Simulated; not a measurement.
# ZnSe (F-43m): Ga in place of Zn, part 3 of 4

Aim: put Ga in place of Zn into a supercell of ZnSe (F-43m) with 32 atoms, relax the atoms and find what it costs and how the neighbours respond, in several charge states.

DFT PBE, scalar-relativistic, plane waves, PAW. Earlier steps stand in the parts before.

### 8 More of the same log: Ga_Zn, charge +0, atoms relaxed at the host's cell

Output, continued, cut to the lines that bear on the results:

```text
    - { symbol: Se, position: [0.5003980731349369, 0.5023670200578165, 0.2503980731349369] }
    - { symbol: Se, position: [-0.00039807313493690766, 0.7499999999999999, 0.5019689469228795] }
    - { symbol: Se, position: [0.24999999999999994, 0.75, 0.2613510966261657] }
--- Löwdin populations: 32 sites ---
  site symbol       q [e]    m [muB]
     0     Ga     12.9625     0.1692
     1     Zn     10.7770     0.0015
[...]
    19     Se     17.0272     0.0043
    20     Se     17.0272     0.0043
    21     Se     17.0272     0.0043
    22     Se     17.0272     0.0043
    23     Se     17.0272     0.0043
    24     Se     17.0272     0.0043
    25     Se     16.7669     0.0569
    26     Se     16.7669     0.0569
    27     Se     17.0272     0.0043
    28     Se     17.0272     0.0043
    29     Se     17.0272     0.0043
    30     Se     17.0272     0.0043
    31     Se     16.7669     0.0569
  spilling = 0.006683 (of n_electrons = 449.000000)
```

Run time: 2 min. Hardware: 8 threads of Arm Neoverse V2, shared host; peak memory 4 GiB.

Step by step:

```tsv
step	energy from step 1 (eV/cell)	largest force component (eV/Å)
1	0.0000	0.3072
2	-0.1194	0.1298
3	-0.1357	0.0488
4	-0.1397	0.0035
```

Step 1 is the start.

The largest move, 0.11 Å, is shared by several atoms, Se27 among them.

It ends with free energy -141095.217 eV, no gap on the mesh, cell moment 0.50 μB.

Density in a lattice plane of the grid's cell (edges 9.93 and 9.93 Å, at 0.750 of the third edge), which holds Ga and Zn and Se.

Values in e/Å³, 12 rows by 12 columns:
```
 0.02  0.06  0.37  0.59  0.17  0.51  1.17  0.29  0.05  0.07  0.09  0.04
 0.02  0.04  0.06  0.04  0.04  0.16  0.67  0.38  0.23  0.95  0.64  0.10
 0.02  0.02  0.02  0.01  0.04  0.53 36.64  0.75  1.04 34.59  1.10  0.07
 0.07  0.10  0.04  0.02  0.06  0.36  0.77  0.19  0.61  1.17  0.25  0.04
 0.99  0.63  0.09  0.02  0.04  0.06  0.05  0.04  0.18  0.67  0.37  0.25
41.19  0.86  0.06  0.02  0.03  0.03  0.03  0.05  0.68 37.09  0.74  1.08
 0.97  0.22  0.05  0.09  0.12  0.05  0.02  0.06  0.37  0.61  0.18  0.60
 0.84  0.38  0.30  1.78  0.75  0.09  0.02  0.04  0.06  0.04  0.04  0.19
36.66  0.62  1.26 31.71  0.84  0.06  0.02  0.03  0.02  0.01  0.04  0.68
 0.58  0.16  0.51  0.75  0.19  0.04  0.06  0.10  0.05  0.02  0.06  0.36
 0.05  0.04  0.17  0.64  0.37  0.19  0.76  0.74  0.12  0.03  0.04  0.06
 0.03  0.05  0.66 41.95  0.72  0.75 36.89  1.60  0.09  0.02  0.02  0.02
```
Columns run along the first of these edges and rows up along the second, over one cell in 12 and 12 even steps from the bottom left corner. Atoms in the plane (fractional): Ga at (0.25, 0.00), Zn at (0.50, 0.75), Zn at (0.75, 0.50), Zn at (1.00, 0.25), Se at (0.51, 0.00), Se at (0.75, 0.75), Se at (1.00, 0.50), Se at (0.25, 0.26).

ELF in the same plane.

Ten even steps from ' ' (0.00) to '@' (0.82):
```
    ..----....--==##@@%%**%%@@**..      ..      
    ..------------**%%@@@@@@**::..::==****==::  
      ..::::::....--++++--::::::==##%%@@@@##==  
                  ..::..    ..--@@@@####@@%%==  
                  ..::      ::**@@**..++@@##--  
    ..          ....::    ..::%%@@####@@%%++    
++****==::      ....::::::::--##@@@@@@%%++::..::
@@@@@@##--        ..........::==**==::::::::++%%
**##@@%%==                    ..::..    ..==@@@@
..++@@##::                    ..::      ::##@@++
##@@%%==    ........        ..::::    ..--%%@@##
@@%%==....==**####++::      ..::::::::::==##@@@@
::::::::**%%@@@@@@##--        ..........::==++==
    ::==@@%%++**@@%%--                    ..::..
    ::##@@++::**@@##::                    ..::  
  ::--%%@@%%%%@@%%==                    ......  
::::--##%%@@@@##==..  ::==++**==::      ....::::
..  ..--==++--------==##%%@@@@%%==..      ......
      ::----....--==%%@@##**@@%%++..            
    ..----..--  --**@@##..--%%%%==              
```
Columns run along the first of these edges and rows up along the second, over one cell in 24 and 20 even steps from the bottom left corner. Atoms in the plane (fractional): Ga at (0.25, 0.00), Zn at (0.50, 0.75), Zn at (0.75, 0.50), Zn at (1.00, 0.25), Se at (0.51, 0.00), Se at (0.75, 0.75), Se at (1.00, 0.50), Se at (0.25, 0.26).

Both are smooth fields of the valence electrons: close to the nuclei they are not physical.

Spin density (up less down) in a lattice plane of the grid's cell (edges 9.93 and 9.93 Å, at 0.750 of the third edge), which holds Ga and Zn and Se.

Values in e/Å³, 12 rows by 12 columns:
```
 0.00  0.00  0.02  0.03  0.00  0.01  0.00  0.01  0.00  0.00  0.00  0.00
 0.00  0.00  0.00  0.00  0.00  0.00  0.00  0.00  0.00  0.00  0.00  0.00
 0.00  0.00  0.00  0.00  0.00  0.00  0.00  0.00  0.00  0.00  0.00  0.00
 0.00  0.00  0.00  0.00  0.00  0.00  0.00  0.00  0.00  0.00  0.00  0.00
 0.00  0.00  0.00  0.00  0.00  0.00  0.00  0.00  0.00  0.00  0.00  0.00
 0.00  0.00  0.00  0.00  0.00  0.00  0.00  0.00  0.00  0.00  0.00  0.00
 0.00  0.00  0.00  0.01  0.00  0.00  0.00  0.00  0.00  0.00  0.00  0.00
 0.00  0.00  0.01  0.01  0.00  0.00  0.00  0.00  0.00  0.00  0.00  0.00
 0.00  0.00  0.00 -0.01  0.01  0.00  0.00  0.00  0.00  0.00  0.00  0.00
 0.00  0.00  0.01  0.01  0.00  0.00  0.00  0.00  0.00  0.00  0.00  0.00
 0.00  0.00  0.00  0.02  0.02  0.00  0.01  0.00  0.00  0.00  0.00  0.00
 0.00  0.00  0.03 -0.16  0.02  0.01 -0.02  0.01  0.01  0.00  0.00  0.00
```
Columns run along the first of these edges and rows up along the second, over one cell in 12 and 12 even steps from the bottom left corner. Atoms in the plane (fractional): Ga at (0.25, 0.00), Zn at (0.50, 0.75), Zn at (0.75, 0.50), Zn at (1.00, 0.25), Se at (0.51, 0.00), Se at (0.75, 0.75), Se at (1.00, 0.50), Se at (0.25, 0.26).

The highest ELF values outside the cores: 0.83 on the Se–Zn line, 0.9 Å from Se; 0.83 in the shell around Se, 0.8 Å from Se.

### 9 Charge +1, atoms relaxed

Contents of input.yaml:

```yaml
crystal:
  lattice:
    - [5.7317610629, -5.7317610629, 5.7317610629]
    - [-5.7317610629, 5.7317610629, 5.7317610629]
    - [-5.7317610629, -5.7317610629, -5.7317610629]
  atoms:
    - { symbol: Ga, position: [0.25, 0.75, 0.0] }
    - { symbol: Zn, position: [0.5025966204, 0.75, 0.7481212084] }
    - { symbol: Zn, position: [0.75, 0.75, 0.5] }
    - { symbol: Zn, position: [-0.0018787916, 0.0025966204, 1.0] }
    - { symbol: Zn, position: [0.25, 0.0025966204, 0.7481212084] }
    - { symbol: Zn, position: [-0.0018787916, 0.75, 0.2525966204] }
    - { symbol: Zn, position: [0.75, 0.25, 0.0] }
    - { symbol: Zn, position: [0.5018787916, 0.0018787916, 0.504475412] }
    - { symbol: Zn, position: [0.754475412, 0.0018787916, 0.2518787916] }
    - { symbol: Zn, position: [-0.0025966204, 0.245524588, 0.7474033796] }
    - { symbol: Zn, position: [0.5025966204, 0.4981212084, 0.0] }
    - { symbol: Zn, position: [0.25, 0.25, 0.5] }
    - { symbol: Zn, position: [0.745524588, 0.4974033796, 0.7474033796] }
    - { symbol: Zn, position: [0.5018787916, 0.254475412, 0.2518787916] }
    - { symbol: Zn, position: [-0.0025966204, 0.4974033796, 0.495524588] }
    - { symbol: Zn, position: [0.25, 0.4981212084, 0.2525966204] }
    - { symbol: Se, position: [0.25, 0.0113510966, 0.0] }
    - { symbol: Se, position: [0.5003980731, 0.0003980731, 0.7523670201] }
    - { symbol: Se, position: [0.7480310531, -0.0023670201, 0.4980310531] }
    - { symbol: Se, position: [-0.0003980731, 0.2519689469, 0.0] }
    - { symbol: Se, position: [0.25, 0.2519689469, 0.7496019269] }
    - { symbol: Se, position: [0.0023670201, 0.0003980731, 0.2503980731] }
    - { symbol: Se, position: [0.7519689469, 0.4996019269, 0.0] }
    - { symbol: Se, position: [0.4976329799, 0.2480310531, 0.4980310531] }
    - { symbol: Se, position: [0.7480310531, 0.2480310531, 0.2476329799] }
    - { symbol: Se, position: [-0.0113510966, 0.4886489034, 0.7386489034] }
    - { symbol: Se, position: [0.5113510966, 0.75, 0.0] }
    - { symbol: Se, position: [0.25, 0.4996019269, 0.5019689469] }
    - { symbol: Se, position: [0.7519689469, 0.75, 0.7496019269] }
    - { symbol: Se, position: [0.5003980731, 0.5023670201, 0.2503980731] }
    - { symbol: Se, position: [-0.0003980731, 0.75, 0.5019689469] }
    - { symbol: Se, position: [0.25, 0.75, 0.2613510966] }
  host:
    lattice:
      - [0.0, 2.8658805314, 2.8658805314]
      - [2.8658805314, 0.0, 2.8658805314]
      - [2.8658805314, 2.8658805314, 0.0]
    atoms:
      - { symbol: Zn, position: [0.0, 0.0, 0.0] }
      - { symbol: Se, position: [0.75, 0.75, 0.75] }
total_charge: 1
basis:
  ecutwfc: 420
  xc_grid: 2
kpoints:
  mp_grid: { grid: [2, 2, 2], shift: [0.5, 0.5, 0.5] }
hamiltonian:
  xc: pbe
scf:
  occupations: { method: gaussian, width: 0.02 }
output:
  forces: true
  stress: false
  eigenvalues: true
  charged_corrections:
    defect_position: [0.25, 0.75, 0.0]
    epsilon: [[10.7895, 0.0, 0.0], [0.0, 10.7895, 0.0], [0.0, 0.0, 10.7895]]
  write_density: true
  write_potential: true
  elf: true
  volumetric_format: npy
relax:
  adjacent_minimum: "off"
  f_tol: 0.03
  max_steps: 40
```

Run with:

```sh
$ dft run input.yaml --threads 8 --pin off --max-ram 16384MiB --backend cpu --events-out ev --progress --plain --runs-dir out
```

Log, cut to the lines that bear on the results:

```text
Warning: RAYON_NUM_THREADS=8 ignored (pool sized by the plan → 8); use --threads N
[...]
Pseudopotentials: kind: paw
Pseudopotential: Ga, paw, valence charge 13, recommended cutoff 420 eV (normal), Ga.paw
Pseudopotential: Zn, paw, valence charge 12, recommended cutoff 420 eV (normal), Zn.paw
Pseudopotential: Se, paw, valence charge 16, recommended cutoff 420 eV (normal), Se.paw
Functional definition: PBE
[...]
Crystal: 32 atoms, lattice volume = 753.224 Å³
[...]
--- Charged-cell corrections in eV (Makov–Payne, q = +1.000 e, ε = 10.790) ---
  F (periodic)     = -141103.584601  (uncorrected; the corrections below are reported, never added to it)
[...]
  F Makov-Payne    = -141103.372759  (F + E_corr1; no measured alignment; for a localised charge, not one spread in a band: unchecked)
  no potential alignment in this run, which stands beside a crystal: run the host's input off dft write-host-input, and read the two finished runs by dft place-levels (neither reads a slab, a wire or a sheet, whose cell leaves a vacuum)
--- Band table (eV) ---
```

(Part 3 of 4 ends here.)
